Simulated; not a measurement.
# SrO: stress in a strained cell

SrO is deformed so: x and y strained by +1.5 %, z held. What stress and forces result, by LAPW, PAW and all-electron datasets made for the crystal?

Method: DFT PBE, scalar-relativistic.

## 1. The structure to begin with

Symmetry: Fm-3m, No. 225, cubic system. Conventional cell: a = 5.140 Å, b = 5.140 Å, c = 5.140 Å, α = 90.00°, β = 90.00°, γ = 90.00°. Sr (site symmetry m-3m) is surrounded by 6 O at 2.57 Å. Around O (site symmetry m-3m) lie 6 Sr at 2.57 Å.

Coordinates:

```
CELL_PARAMETERS angstrom
0.00000 2.56980 2.56980
2.56980 0.00000 2.56980
2.56980 2.56980 0.00000
ATOMIC_POSITIONS crystal
Sr 0.00000 0.00000 0.00000
O 0.50000 0.50000 0.50000
```

Atoms are numbered in the order of the input: Sr1, O2.

## 2. After the deformation

Space group Fm-3m before, I4/mmm after.

## 3. All-electron LAPW

File input.yaml:

```yaml
crystal:
  lattice:
    - [0.0, 2.608347, 2.5698]
    - [2.608347, 0.0, 2.5698]
    - [2.608347, 2.608347, 0.0]
  atoms:
    - { symbol: Sr, position: [0.0, 0.0, 0.0] }
    - { symbol: O, position: [0.5, 0.5, 0.5] }
kpoints:
  mp_grid: { grid: [8, 8, 8] }
scf:
  occupations: { method: fermi_dirac, width: 0.03 }
hamiltonian:
  xc: pbe
  pseudopotentials: { kind: all_electron, lapw: { basis_error: 0.0005 } }
output:
  forces: true
  stress: true
  eigenvalues: true
```

What it wrote, shortened:

```text
LAPW: plane waves up to 7.836 Å⁻¹, error target 5.0e-4 eV per atom; small_component_spin mean_spin; O in spheres of 1.246 Å, 6 of its electrons in bands, Dirac shells []; Sr in spheres of 1.324 Å, 28 of its electrons in bands, Dirac shells []
[...]
Pseudopotentials: kind: all_electron
Pseudopotential: Sr, LAPW, valence charge 28, Koelling and Harmon's equation, gaussian nucleus
Pseudopotential: O, LAPW, valence charge 6, Koelling and Harmon's equation, gaussian nucleus
Functional definition: PBE
[...]
Crystal: 2 atoms, lattice volume = 34.967 Å³
Basis set: ecut = 233.9643175389473 eV, 283 PW (Γ), exchange–correlation at level 2
Bands: 21, of which v1, the nominal top of the filled ones, is band 17 counted from 1 (16 counted from 0)
Symmetry: 16 space group operations
Space group: I4/mmm (ITA 139), of the structure as read, at distance tolerance 3.3e-5 Å
k-points: 59 of 512
[...]
SCF iter   1: F=—  HF=-88572.585356 eV  |F-HF|=—  |Δ(HF+E_count)|=         —  Δρ=7.07e-2  dr2=2.72e0  ethr=8.01e-3  ⟨swp⟩=2.0  Hψ=7645  notcnv=0
[...]
the basis was enlarged: its passes take 127.4 KiB over the memory plan, 1 of 1 planned eigensolver slots
[...]
SCF iter   8: F=-88570.454628 eV  HF=-88570.454628 eV  |F-HF|=3.45e-8  |Δ(HF+E_count)|=   2.86e-5  Δρ=8.76e-6  dr2=3.92e-8  ethr=1.74e-8  ⟨swp⟩=2.0  Hψ=3540  notcnv=0
[...]
SCF converged after 8 iterations
Free energy (F): -88570.454628 eV
[...]
E sigma→0 (E₀):  -88570.454628 eV
Fermi energy:    10.728914 eV
[...]
--- Forces (eV/Å), atoms counted from 1 ---
  atom   1  Sr     0.00000000    -0.00000000     0.00000000
  atom   2  O      0.00000000     0.00000000    -0.00000000
[...]
--- Stress (GPa, compression-positive) ---
       -0.340934       0.000000       0.000000
        0.000000      -0.340934       0.000000
        0.000000       0.000000       1.416060
  P = ⅓ Tr σ = 0.2447 GPa (2.447 kbar)
--- Band table (eV; the first three rows and the last of 59) ---
  k-point 0: bands = ["-315.7641", "-238.1347", "-238.1347", "-238.1314", "-110.0806", "-110.0781", "-110.0781", "-110.0765", "-110.0730", "-23.3505", "-5.9675", "-5.0207", "-5.0207", "-5.0106", "9.0434", "9.0434", "9.0919", "12.8612", "15.2180", "15.2180", "15.3267"]
[...]
```

It took 18 s on 1 thread, shared host.

Read from it: pressure 0.24 GPa; gap on the k mesh 3.26 eV.

## 4. Frozen-core PAW

Edit input.yaml of step 3 so:

```diff
@@ -14,3 +14,3 @@
   xc: pbe
-  pseudopotentials: { kind: all_electron, lapw: { basis_error: 0.0005 } }
+  pseudopotentials: { kind: paw }
 output:
@@ -19 +19,2 @@
   eigenvalues: true
+  efg: { contact_densities: true }
```

What it wrote, shortened:

```text
Sr: output.efg is read without spin–orbit coupling, which moves field gradients at and beside such atoms by some per cent and up to a factor of two; PAW files take it under magnetization.noncollinear and magnetization.spin_orbit
[...]
Pseudopotentials: kind: paw
Pseudopotential: Sr, paw, valence charge 10, recommended cutoff 420 eV (normal)
Pseudopotential: O, paw, valence charge 6, recommended cutoff 420 eV (normal)
[... 1 set-up line as earlier in the session ...]
[...]
Crystal: 2 atoms, lattice volume = 34.967 Å³
Basis set: ecut = 420 eV, 685 PW (Γ), exchange–correlation on 50×50×50 points (8 copies of the dense FFT grid, shifted against one another)
Bands: 12, of which v1, the nominal top of the filled ones, is band 8 counted from 1 (7 counted from 0)
[... 2 set-up lines as earlier in the session ...]
k-points: 59 of 512
[...]
Fermi energy:    9.301018 eV
[...]
--- Forces (eV/Å), atoms counted from 1 ---
  atom   1  Sr    -0.00000000     0.00000000     0.00000000
  atom   2  O      0.00000000     0.00000000     0.00000000
[...]
--- Stress (GPa, compression-positive) ---
       -0.339719       0.000000       0.000000
        0.000000      -0.339719       0.000000
        0.000000      -0.000000       1.415758
  P = ⅓ Tr σ = 0.2454 GPa (2.454 kbar)
--- PAW observables at the nuclei: V_zz in 10²¹ V/m², potentials from the cell's mean, atoms counted from 1 ---
  atom   1  Sr V_zz =    -1.493225   η = 0.0000   by run symmetry: allowed
            electrostatic potential = -5511.141999 V   contact ρ = 401066.762168 e/Å³
  atom   2  O  V_zz =    -0.476305   η = 0.0000   by run symmetry: allowed
            electrostatic potential = -625.623247 V   contact ρ = 2157.327857 e/Å³
--- Band table (eV; the first three rows and the last of 59) ---
  k-point 0: bands = ["-24.7778", "-7.3980", "-6.4486", "-6.4486", "-6.4386", "7.6146", "7.6146", "7.6633", "11.4320", "13.7907", "13.7907", "13.8992"]
[...]
```

Wall time 5.2 s (1 thread, shared host).

Result: pressure 0.25 GPa; gap on the k mesh 3.26 eV; Vzz Sr1 -1.49 (η = 0.00), O2 -0.48 (η = 0.00) (10²¹ V/m²).

## 5. Datasets made for this crystal

Edit input.yaml of step 4 so:

```diff
@@ -14,3 +14,3 @@
   xc: pbe
-  pseudopotentials: { kind: paw }
+  pseudopotentials: { kind: all_electron, datasets: crystal }
 output:
```

What it wrote, shortened:

```text
[...]
Sr: output.efg is read without spin–orbit coupling, which moves field gradients at and beside such atoms by some per cent and up to a factor of two; PAW files take it under magnetization.noncollinear and magnetization.spin_orbit
[...]
[... 1 set-up line as earlier in the session ...]
Pseudopotential: Sr, paw, valence charge 10, recommended cutoff 300 eV (normal), Koelling and Harmon's equation, gaussian nucleus
Pseudopotential: O, paw, valence charge 6, recommended cutoff 300 eV (normal), Koelling and Harmon's equation, gaussian nucleus
[... 1 set-up line as earlier in the session ...]
[...]
Crystal: 2 atoms, lattice volume = 34.967 Å³
Basis set: ecut = 300 eV, 411 PW (Γ), exchange–correlation on 48×48×48 points (8 copies of the dense FFT grid, shifted against one another)
Bands: 12, of which v1, the nominal top of the filled ones, is band 8 counted from 1 (7 counted from 0)
[... 1 set-up line as earlier in the session ...]
[...]
--- Forces (eV/Å), atoms counted from 1 ---
  atom   1  Sr    -0.00000000     0.00000000    -0.00000000
  atom   2  O      0.00000000     0.00000000     0.00000000
[...]
--- Stress (GPa, compression-positive) ---
       -0.340675       0.000000       0.000000
        0.000000      -0.340675       0.000000
        0.000000       0.000000       1.416895
  P = ⅓ Tr σ = 0.2452 GPa (2.452 kbar)
--- PAW observables at the nuclei: V_zz in 10²¹ V/m², potentials from the cell's mean, atoms counted from 1 ---
  atom   1  Sr V_zz =    -1.472309   η = 0.0000   by run symmetry: allowed
            electrostatic potential = -5511.074581 V   contact ρ = 401136.808957 e/Å³
  atom   2  O  V_zz =    -0.477714   η = 0.0000   by run symmetry: allowed
            electrostatic potential = -625.688971 V   contact ρ = 2157.849037 e/Å³
--- Band table (eV; the first three rows and the last of 59) ---
  k-point 0: bands = ["-23.3503", "-5.9677", "-5.0205", "-5.0205", "-5.0105", "9.0432", "9.0432", "9.0917", "12.8614", "15.2180"]
[...]
```

It took 12 s on 1 thread, shared host.

Result: pressure 0.25 GPa; gap on the k mesh 3.26 eV; Vzz Sr1 -1.47 (η = 0.00), O2 -0.48 (η = 0.00) (10²¹ V/m²).

## 6. Side by side

Stress (GPa, compression positive):

```csv
method,xx,yy,zz,yz,xz,xy
LAPW,-0.34,-0.34,1.42,0.00,0.00,0.00
PAW,-0.34,-0.34,1.42,0.00,0.00,0.00
crystal datasets,-0.34,-0.34,1.42,0.00,0.00,0.00
```

| method | pressure (GPa) | gap on the k mesh (eV) | Vzz Sr1 (10²¹ V/m²) | Vzz O2 (10²¹ V/m²) | SCF cycles, all passes | time |
| --- | --- | --- | --- | --- | --- | --- |
| LAPW | 0.24 | 3.26 | – | – | 8 | 18 s |
| PAW | 0.25 | 3.26 | -1.49 | -0.48 | 7 | 5.2 s |
| crystal datasets | 0.25 | 3.26 | -1.47 | -0.48 | 10 | 12 s |

## 7. What came out

| quantity | value |
| --- | --- |
| pressure | LAPW 0.24, PAW 0.25, crystal datasets 0.25 GPa |
| largest shear or deviatoric stress (LAPW) | 1.17 GPa |

In words: The largest part of the stress beyond the pressure is 1.17 GPa in size, in the zz component; the atoms are carried along and not relaxed. No run of the undeformed cell stands beside it, so the pressure holds what the given cell had before the change. PAW: stress within 0.01 GPa of LAPW. Crystal datasets: stress within 0.01 GPa of LAPW.
